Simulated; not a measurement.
# Ge₂H₄ (singlet): from Hartree-Fock to the top rungs at distance Ge1–Ge2 = 3.589 Å, cc-pVDZ, part 2 of 2

Gaussian basis; cc-pVDZ, core rule «outside noble gas», up to 28 orbitals frozen. The steps go on from the part before.

## 9. CASSCF and MRCISD+Q, 2 electrons in 2 orbitals

Input file in.yaml:

```yaml
crystal:
  periodic: [false, false, false]
  atoms:
    - {symbol: Ge, position_ang: [-0.076845, 0.000000, 1.792854]}
    - {symbol: Ge, position_ang: [0.076845, 0.000000, -1.792854]}
    - {symbol: H, position_ang: [0.447274, -1.257455, 2.509627]}
    - {symbol: H, position_ang: [0.447274, 1.257455, 2.509627]}
    - {symbol: H, position_ang: [-0.447274, -1.257455, -2.509627]}
    - {symbol: H, position_ang: [-0.447274, 1.257455, -2.509627]}
basis:
  gaussian: {orbitals: cc-pVDZ}
correlation: {method: fic_mrcisd_q, electrons: outside_noble_gas, active_space: {window: {electrons: 2, orbitals: 2}}}
```

Run with:

```
$ dft run in.yaml --threads 1 --pin off --events-out ev --progress --plain --max-ram 2393MiB
```

The program printed:

```text
Functional definition: HF
  name "HF"
  cite "Fock, Z. Phys. 61, 126 (1930) doi:10.1007/BF01340294"
  parent pbe
  exchange = exact_x
  correlation = 0
826 factors; integrals over basis functions are off by at most 1.1e-3 eV
mean field evaluation 1: about -113004.6213 eV, gradient 1.0e1 eV
mean field evaluation 2: about -113004.6248 eV, gradient 1.0e1 eV
mean field evaluation 4: about -113005.4862 eV, gradient 8.7e-1 eV
mean field evaluation 8: about -113005.4992 eV, gradient 2.3e-4 eV
mean field -113005.49915952 eV, -4152.8754962340 hartree, gradient 1.4e-6 eV, S^2 0.000000; 0 other end points of the search recorded, 0 dependent functions left out; unrestricted orbitals would lower it
reference -113005.49915952 eV, -4152.8754962340 hartree; 34, 34 occupied and 40, 40 virtual orbitals, 826 factors
state -113005.91065808 eV, -4152.8906185270 hartree
contracted CI cycle   1: correlation 0.00000000 eV, 0.0000000000 hartree, residual 1.64e1 eV
contracted CI cycle   2: correlation -4.92129813 eV, -0.1808543705 hartree, residual 2.48e0 eV
contracted CI cycle   3: correlation -5.06391887 eV, -0.1860955861 hartree, residual 7.70e-1 eV
contracted CI cycle   4: correlation -5.07980334 eV, -0.1866793297 hartree, residual 2.94e-1 eV
contracted CI cycle   5: correlation -5.08262694 eV, -0.1867830948 hartree, residual 1.46e-1 eV
contracted CI cycle   6: correlation -5.08338572 eV, -0.1868109794 hartree, residual 7.98e-2 eV
contracted CI cycle   7: correlation -5.08359199 eV, -0.1868185597 hartree, residual 3.87e-2 eV
contracted CI cycle   8: correlation -5.08363182 eV, -0.1868200235 hartree, residual 1.61e-2 eV
contracted CI cycle   9: correlation -5.08363853 eV, -0.1868202702 hartree, residual 6.39e-3 eV
contracted CI cycle  10: correlation -5.08363951 eV, -0.1868203062 hartree, residual 2.52e-3 eV
contracted CI cycle  11: correlation -5.08363966 eV, -0.1868203118 hartree, residual 9.02e-4 eV
state -113005.91065808 eV, -4152.8906185270 hartree; corrected -113011.62305224 eV, -4153.1005451405 hartree
Total energy: -113011.62305224 eV, -4153.1005451405 hartree
```

Wall time 10 s (1 thread of Arm Neoverse V1, shared host).

From the report: 4 determinants; active occupations 1.94, 0.06.

## 10. CASSCF and NEVPT2, 2 electrons in 2 orbitals

in.yaml: that of step 9 with these lines changed.

```diff
@@ -11,2 +11,2 @@
   gaussian: {orbitals: cc-pVDZ}
-correlation: {method: fic_mrcisd_q, electrons: outside_noble_gas, active_space: {window: {electrons: 2, orbitals: 2}}}
+correlation: {method: sc_nevpt2, electrons: outside_noble_gas, active_space: {window: {electrons: 2, orbitals: 2}}}
```

Launched as before.

The program printed:

```text
Functional definition: HF
  name "HF"
  cite "Fock, Z. Phys. 61, 126 (1930) doi:10.1007/BF01340294"
  parent pbe
  exchange = exact_x
  correlation = 0
826 factors; integrals over basis functions are off by at most 1.1e-3 eV
mean field evaluation 1: about -113004.6213 eV, gradient 1.0e1 eV
mean field evaluation 2: about -113004.6248 eV, gradient 1.0e1 eV
mean field evaluation 4: about -113005.4862 eV, gradient 8.7e-1 eV
mean field evaluation 8: about -113005.4992 eV, gradient 2.3e-4 eV
mean field -113005.49915952 eV, -4152.8754962340 hartree, gradient 1.4e-6 eV, S^2 0.000000; 0 other end points of the search recorded, 0 dependent functions left out; unrestricted orbitals would lower it
reference -113005.49915952 eV, -4152.8754962340 hartree; 34, 34 occupied and 40, 40 virtual orbitals, 826 factors
state -113005.91065808 eV, -4152.8906185270 hartree
state -113005.91065808 eV, -4152.8906185270 hartree; corrected -113010.14750764 eV, -4153.0463198764 hartree
Total energy: -113010.14750764 eV, -4153.0463198764 hartree
```

Wall time 9.5 s (1 thread of Arm Neoverse V1, shared host).

From the report: 4 determinants; active occupations 1.94, 0.06.

## 11. CASSCF and MRCISD+Q, 8 electrons in 8 orbitals

in.yaml: that of step 10 with these lines changed.

```diff
@@ -11,2 +11,2 @@
   gaussian: {orbitals: cc-pVDZ}
-correlation: {method: sc_nevpt2, electrons: outside_noble_gas, active_space: {window: {electrons: 2, orbitals: 2}}}
+correlation: {method: fic_mrcisd_q, electrons: outside_noble_gas, active_space: {window: {electrons: 8, orbitals: 8}}}
```

Launched as before.

The program printed:

```text
Functional definition: HF
  name "HF"
  cite "Fock, Z. Phys. 61, 126 (1930) doi:10.1007/BF01340294"
  parent pbe
  exchange = exact_x
  correlation = 0
826 factors; integrals over basis functions are off by at most 1.1e-3 eV
mean field evaluation 1: about -113004.6213 eV, gradient 1.0e1 eV
mean field evaluation 2: about -113004.6248 eV, gradient 1.0e1 eV
mean field evaluation 4: about -113005.4862 eV, gradient 8.7e-1 eV
mean field evaluation 8: about -113005.4992 eV, gradient 2.3e-4 eV
mean field -113005.49915952 eV, -4152.8754962340 hartree, gradient 1.4e-6 eV, S^2 0.000000; 0 other end points of the search recorded, 0 dependent functions left out; unrestricted orbitals would lower it
reference -113005.49915952 eV, -4152.8754962340 hartree; 34, 34 occupied and 40, 40 virtual orbitals, 826 factors
state -113007.21984072 eV, -4152.9387301016 hartree
contracted CI cycle   1: correlation 0.00000000 eV, 0.0000000000 hartree, residual 1.49e1 eV
contracted CI cycle   2: correlation -3.89113561 eV, -0.1429965961 hartree, residual 2.80e0 eV
contracted CI cycle   3: correlation -4.04735848 eV, -0.1487376806 hartree, residual 7.41e-1 eV
contracted CI cycle   4: correlation -4.05916799 eV, -0.1491716722 hartree, residual 2.31e-1 eV
contracted CI cycle   5: correlation -4.06032760 eV, -0.1492142872 hartree, residual 8.79e-2 eV
contracted CI cycle   6: correlation -4.06048709 eV, -0.1492201482 hartree, residual 3.59e-2 eV
contracted CI cycle   7: correlation -4.06051366 eV, -0.1492211246 hartree, residual 1.27e-2 eV
contracted CI cycle   8: correlation -4.06051720 eV, -0.1492212547 hartree, residual 4.49e-3 eV
contracted CI cycle   9: correlation -4.06051763 eV, -0.1492212707 hartree, residual 1.80e-3 eV
contracted CI cycle  10: correlation -4.06051770 eV, -0.1492212732 hartree, residual 7.14e-4 eV
state -113007.21984072 eV, -4152.9387301016 hartree; corrected -113011.64993803 eV, -4153.1015331751 hartree
state -113007.07281261 eV, -4152.9333269182 hartree
contracted CI cycle   1: correlation 0.00000000 eV, 0.0000000000 hartree, residual 1.44e1 eV
contracted CI cycle   2: correlation -3.86743591 eV, -0.1421256482 hartree, residual 3.18e0 eV
contracted CI cycle   3: correlation -4.08488201 eV, -0.1501166452 hartree, residual 1.16e0 eV
contracted CI cycle   4: correlation -4.11987648 eV, -0.1514026679 hartree, residual 5.47e-1 eV
contracted CI cycle   5: correlation -4.12932886 eV, -0.1517500367 hartree, residual 3.30e-1 eV
contracted CI cycle   6: correlation -4.13288023 eV, -0.1518805471 hartree, residual 2.00e-1 eV
contracted CI cycle   7: correlation -4.13406954 eV, -0.1519242533 hartree, residual 1.18e-1 eV
contracted CI cycle   8: correlation -4.13443515 eV, -0.1519376892 hartree, residual 6.31e-2 eV
contracted CI cycle   9: correlation -4.13453065 eV, -0.1519411989 hartree, residual 3.18e-2 eV
contracted CI cycle  10: correlation -4.13455794 eV, -0.1519422017 hartree, residual 1.83e-2 eV
contracted CI cycle  11: correlation -4.13456641 eV, -0.1519425130 hartree, residual 9.85e-3 eV
contracted CI cycle  12: correlation -4.13456830 eV, -0.1519425825 hartree, residual 4.82e-3 eV
contracted CI cycle  13: correlation -4.13456873 eV, -0.1519425984 hartree, residual 2.05e-3 eV
contracted CI cycle  14: correlation -4.13456882 eV, -0.1519426016 hartree, residual 8.94e-4 eV
state -113007.07281261 eV, -4152.9333269182 hartree; corrected -113011.67373887 eV, -4153.1024078396 hartree
state -113007.07281261 eV, -4152.9333269182 hartree; corrected -113011.67373887 eV, -4153.1024078396 hartree
WARN: the results are in doubt because another end's mean lies 0.147 eV lower, and its corrected mean 0.024 eV higher
Total energy: -113011.67373887 eV, -4153.1024078396 hartree
In doubt: another end's mean lies 0.147 eV lower, and its corrected mean 0.024 eV higher
```

It took 33 s on 1 thread of Arm Neoverse V1, shared host.

From the report: 1,252 determinants; active occupations 1.98, 1.98, 1.97, 1.97, 0.03, 0.03, 0.02, 0.02. The program marks this result as in doubt; its last lines say why.

## 12. CASSCF and NEVPT2, 8 electrons in 8 orbitals

in.yaml: that of step 11 with these lines changed.

```diff
@@ -11,2 +11,2 @@
   gaussian: {orbitals: cc-pVDZ}
-correlation: {method: fic_mrcisd_q, electrons: outside_noble_gas, active_space: {window: {electrons: 8, orbitals: 8}}}
+correlation: {method: sc_nevpt2, electrons: outside_noble_gas, active_space: {window: {electrons: 8, orbitals: 8}}}
```

The command is unchanged.

The program printed:

```text
Functional definition: HF
  name "HF"
  cite "Fock, Z. Phys. 61, 126 (1930) doi:10.1007/BF01340294"
  parent pbe
  exchange = exact_x
  correlation = 0
826 factors; integrals over basis functions are off by at most 1.1e-3 eV
mean field evaluation 1: about -113004.6213 eV, gradient 1.0e1 eV
mean field evaluation 2: about -113004.6248 eV, gradient 1.0e1 eV
mean field evaluation 4: about -113005.4862 eV, gradient 8.7e-1 eV
mean field evaluation 8: about -113005.4992 eV, gradient 2.3e-4 eV
mean field -113005.49915952 eV, -4152.8754962340 hartree, gradient 1.4e-6 eV, S^2 0.000000; 0 other end points of the search recorded, 0 dependent functions left out; unrestricted orbitals would lower it
reference -113005.49915952 eV, -4152.8754962340 hartree; 34, 34 occupied and 40, 40 virtual orbitals, 826 factors
state -113007.21984072 eV, -4152.9387301016 hartree
state -113007.21984072 eV, -4152.9387301016 hartree; corrected -113010.40907346 eV, -4153.0559322432 hartree
state -113007.07281261 eV, -4152.9333269182 hartree
state -113007.07281261 eV, -4152.9333269182 hartree; corrected -113010.16940332 eV, -4153.0471245279 hartree
state -113007.21984072 eV, -4152.9387301016 hartree; corrected -113010.40907346 eV, -4153.0559322432 hartree
the orbitals are reached from a further start. From the first start the search ends at -113007.07279586 eV, -4152.9333263026 hartree
Total energy: -113010.40907346 eV, -4153.0559322432 hartree
```

Run time: 29 s. Hardware: 1 thread of Arm Neoverse V1, shared host.

From the report: 2,500 determinants; active occupations 1.98, 1.97, 1.94, 1.89, 0.11, 0.05, 0.03, 0.02.

## 13. The ladder

No level here is safe as a reference; RCCSDT(Q) serves as a yardstick only. Rows without a time come out of other runs: HF, MP2 and CCSD of CCSD(T), CCSDT of CCSDT(Q), CASSCF and MRCISD of the multireference runs.

Differences are taken before rounding.

```csv
method,energy from the lowest RHF (meV),from RCCSDT(Q) (meV),time
RHF,0.0,+6225.4,
UHF,-309.4,+5916.0,
RMP2,-4619.6,+1605.8,
UMP2,-4485.4,+1740.0,
CISD,-5386.0,+839.4,2.6 s
RCCSD,-5999.0,+226.4,
UCCSD,-5932.6,+292.9,
RCCSD(T),-6149.8,+75.7,2.4 s
UCCSD(T),-6083.3,+142.1,28 s
BCCD(T),-6150.3,+75.1,2.7 s
RCCSDT,-6215.3,+10.1,
UCCSDT,-6194.1,+31.3,
RCCSDT(Q),-6225.4,0,23 s
UCCSDT(Q),-6214.8,+10.6,2.1 min
CASSCF pair,-411.5,+5813.9,
NEVPT2 pair,-4648.3,+1577.1,9.5 s
MRCISD pair,-5495.1,+730.3,
MRCISD+Q pair,-6123.9,+101.5,10 s
CASSCF frontier,-1720.7,+4504.7,
NEVPT2 frontier,-4909.9,+1315.5,29 s
```

Among the levels timed on like hardware and quicker than the yardstick, those that no quicker one beats, quickest first: RCCSD(T) (2.4 s, +75.7 meV); BCCD(T) (2.7 s, +75.1 meV).

Not comparable, so not listed: CASSCF and MRCISD+Q, 8 electrons in 8 orbitals (they don't share determinant, frozen orbitals or solution with the rows shown, or repeat one).

## 14. Summary of results

This closing draws on all 2 parts.

```
                      quantity        value
RCCSDT(Q) below the RHF energy   -6.2254 eV
           RMP2 from RCCSDT(Q)  +1605.8 meV
           UMP2 from RCCSDT(Q)  +1740.0 meV
          RCCSD from RCCSDT(Q)   +226.4 meV
       RCCSD(T) from RCCSDT(Q)    +75.7 meV
       UCCSD(T) from RCCSDT(Q)   +142.1 meV
      UCCSDT(Q) from RCCSDT(Q)    +10.6 meV
    NEVPT2 pair from RCCSDT(Q)  +1577.1 meV
  MRCISD+Q pair from RCCSDT(Q)   +101.5 meV
NEVPT2 frontier from RCCSDT(Q)  +1315.5 meV
                 T1 diagnostic        0.020
```

RCCSD(T) misses by +75.7 meV, 1.2 % of the correlation energy. CCSD(T) misses by +75.7 meV on the restricted determinant and by +142.1 meV on the unrestricted one; the two need not hold the same state or core. Warnings: restricted reference is unstable; spin contamination.
